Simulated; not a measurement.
# C7H6N2: single points with varied inputs, part 2 of 2

Gaussian basis; the settings change from run to run.

## 9. B97/x2c-TZVPPall

in.yaml

```yaml
crystal:
  periodic: [false, false, false]
  atoms:
    - {symbol: C, position_ang: [0.238007, -1.126910, -1.612510]}
    - {symbol: C, position_ang: [1.192738, -1.443408, -0.628755]}
    - {symbol: C, position_ang: [1.228141, -0.791978, 0.583314]}
    - {symbol: C, position_ang: [0.270301, 0.200965, 0.793632]}
    - {symbol: N, position_ang: [0.023800, 1.020128, 1.846853]}
    - {symbol: N, position_ang: [-1.012350, 1.843886, 1.630508]}
    - {symbol: C, position_ang: [-1.455063, 1.569007, 0.426955]}
    - {symbol: C, position_ang: [-0.693919, 0.532736, -0.178396]}
    - {symbol: C, position_ang: [-0.704318, -0.147282, -1.400697]}
    - {symbol: H, position_ang: [0.250907, -1.668165, -2.551063]}
    - {symbol: H, position_ang: [1.919296, -2.221561, -0.832603]}
    - {symbol: H, position_ang: [1.966834, -1.041725, 1.335804]}
    - {symbol: H, position_ang: [0.511073, 1.069397, 2.722645]}
    - {symbol: H, position_ang: [-2.297871, 2.112313, 0.026338]}
    - {symbol: H, position_ang: [-1.437587, 0.092587, -2.162031]}
basis:
  gaussian: {orbitals: x2c-TZVPPall}
hamiltonian: {xc: {name: B97}}
output: {forces: true}
```

On the command line:

```
$ dft run in.yaml --threads 2 --pin off --events-out ev --progress --plain --max-ram 32768MiB --backend cuda --devices 0, --max-vram 18GiB
```

What it wrote, cut to the lines that bear on the results:

```text
Functional definition: B97
  name "B97"
  cite "Becke, J. Chem. Phys. 107, 8554 (1997) doi:10.1063/1.475007"
[...]
      + integral(e_c_pw_opposite_spin*poly(b97_u_opposite, cos0, cos1, cos2))
1924 factors; their error is unknown
[...]
mean field -10340.93587317 eV, -380.0223840010 hartree, gradient 7.2e-5 eV, S^2 0.000000; 0 other end points of the search recorded, 0 dependent functions left out
[...]
reference -10340.93590122 eV, -380.0223850319 hartree; 31, 31 occupied and 332, 332 virtual orbitals, 1924 factors
Total energy: -10340.93590122 eV, -380.0223850319 hartree
Relativity: scalar
Atom 0 at     0.238007    -1.126910    -1.612510 Å, force     0.027885    -0.179491    -0.272963 eV/Å
Atom 1 at     1.192738    -1.443408    -0.628755 Å, force     0.210494    -0.246674    -0.096654 eV/Å
[...]
Atom 5 at    -1.012350     1.843886     1.630508 Å, force    -0.316601     0.463042     0.308835 eV/Å
Atom 6 at    -1.455063     1.569007     0.426955 Å, force    -0.306047     0.139733    -0.247655 eV/Å
Atom 7 at    -0.693919     0.532736    -0.178396 Å, force    -0.096331     0.026357    -0.109375 eV/Å
Atom 8 at    -0.704318    -0.147282    -1.400697 Å, force    -0.224135     0.082413    -0.216569 eV/Å
Atom 9 at     0.250907    -1.668165    -2.551063 Å, force     0.002329    -0.010240    -0.014559 eV/Å
Atom 10 at     1.919296    -2.221561    -0.832603 Å, force     0.010738    -0.012568    -0.004791 eV/Å
Atom 11 at     1.966834    -1.041725     1.335804 Å, force     0.010836    -0.003409     0.011523 eV/Å
Atom 12 at     0.511073     1.069397     2.722645 Å, force     0.020462     0.007665     0.046635 eV/Å
Atom 13 at    -2.297871     2.112313     0.026338 Å, force    -0.006577     0.005896    -0.000225 eV/Å
Atom 14 at    -1.437587     0.092587    -2.162031 Å, force    -0.010716     0.001790    -0.013997 eV/Å
Dipole moment:     0.264045    -0.237571     0.006106 e Å
```

Wall time 17 s (1 × H100 (card shared with other runs) with 2 threads of AMD EPYC 7R13, shared host); peak host memory 0.98 GiB.

Largest force 0.640 eV/Å, dipole 1.71 D.

## 10. PBE/ANO-RCC-VTZP

Options: coordinates scaled by 0.96, D3(BJ) with three-body dispersion, the search for lower states set to light.

in.yaml

```yaml
crystal:
  periodic: [false, false, false]
  atoms:
    - {symbol: C, position_ang: [0.228487, -1.081834, -1.548010]}
    - {symbol: C, position_ang: [1.145028, -1.385672, -0.603605]}
    - {symbol: C, position_ang: [1.179015, -0.760298, 0.559981]}
    - {symbol: C, position_ang: [0.259489, 0.192926, 0.761887]}
    - {symbol: N, position_ang: [0.022848, 0.979323, 1.772978]}
    - {symbol: N, position_ang: [-0.971856, 1.770131, 1.565288]}
    - {symbol: C, position_ang: [-1.396860, 1.506247, 0.409877]}
    - {symbol: C, position_ang: [-0.666163, 0.511426, -0.171261]}
    - {symbol: C, position_ang: [-0.676145, -0.141391, -1.344669]}
    - {symbol: H, position_ang: [0.240871, -1.601438, -2.449021]}
    - {symbol: H, position_ang: [1.842524, -2.132699, -0.799299]}
    - {symbol: H, position_ang: [1.888160, -1.000056, 1.282372]}
    - {symbol: H, position_ang: [0.490630, 1.026621, 2.613739]}
    - {symbol: H, position_ang: [-2.205956, 2.027821, 0.025284]}
    - {symbol: H, position_ang: [-1.380084, 0.088883, -2.075550]}
basis:
  gaussian: {orbitals: ANO-RCC-VTZP}
hamiltonian: {xc: {name: PBE}, dispersion: d3bjatm}
scf: {lower_state_search: light}
```

Launched as before.

What it wrote:

```text
Functional definition: PBE
  name "PBE"
  cite "Perdew, Burke & Ernzerhof, Phys. Rev. Lett. 77, 3865 (1996) doi:10.1103/PhysRevLett.77.3865"
  parent pbe
  parameter kappa = 0.804
  parameter beta = 0.06672455060314922
  exchange = pbe_x(kappa = kappa, mu = beta*pi^2/3)
  correlation = pbe_c(beta = beta)
2257 factors; their error is unknown
mean field evaluation 1: about -10312.0878 eV, gradient 8.9e1 eV
mean field evaluation 2: about -10286.8409 eV, gradient 1.4e2 eV
mean field evaluation 4: about -10330.0359 eV, gradient 1.9e1 eV
mean field evaluation 8: about -10330.8143 eV, gradient 2.5e-1 eV
mean field evaluation 16: about -10330.7495 eV, gradient 3.9e-3 eV
mean field -10330.74953363 eV, -379.6480429273 hartree, gradient 6.2e-5 eV, S^2 0.000000; 0 other end points of the search recorded, 0 dependent functions left out
reference -10330.74960091 eV, -379.6480453998 hartree; 31, 31 occupied and 323, 323 virtual orbitals, 2257 factors
Total energy: -10331.18817112 eV, -379.6641625578 hartree
Relativity: scalar
```

It took 12 s on 1 × H100 (card shared with other runs) with 2 threads of AMD EPYC 7R13, shared host; peak host memory 1.1 GiB.

## 11. The runs in one table

```csv
level,charge,multiplicity,geometry,functions,energy (eV),time
r2SCANh/pcseg-2,0,3,relaxed,354,-10330.195,15 s
B2PLYP/def2-SVP,0,1,relaxed,156,-10317.740,9 s
CAM-B3LYP/ANO-RCC-VTZP,0,1,relaxed,354,-10339.790,98 s
BLYP/cc-pVTZ-DK,1,2,relaxed,354,-10332.424,16 s
B97/def2-mTZVPP,0,1,relaxed,211,-10335.862,17 s
BLYP/def2-mTZVP,0,1,shaken,189,-10313.479,5 s
r2SCANh/cc-pVTZ,0,1,relaxed,354,-10333.544,11 s
B97/x2c-TZVPPall,0,1,relaxed,363,-10340.936,17 s
PBE/ANO-RCC-VTZP,0,1,scaled,354,-10331.188,12 s
```

## 12. Results

What follows sums up all 2 parts.

| quantity | value |
| --- | --- |
| runs | 9 |
| quickest | BLYP/def2-mTZVP, 5 s |
| slowest | CAM-B3LYP/ANO-RCC-VTZP, 98 s |
| spread of total energies, same state and geometry | 23.2 eV |
| dipole, same state and geometry | 1.69 to 1.72 D |

In words: CAM-B3LYP/ANO-RCC-VTZP took 20 times as long as BLYP/def2-mTZVP. The jobs differ in tasks and options as well as level. The totals spread over 23 eV; they can't be compared across methods or bases. At the PBE0-D4/def2-TZVP geometry and in the same state, runs without warnings or point charges leave forces up to 0.73 eV/Å (B97/def2-mTZVPP), against 43.9 eV/Å where the atoms were moved. At that geometry and state the dipole changes by 2 % between the lowest and highest value.
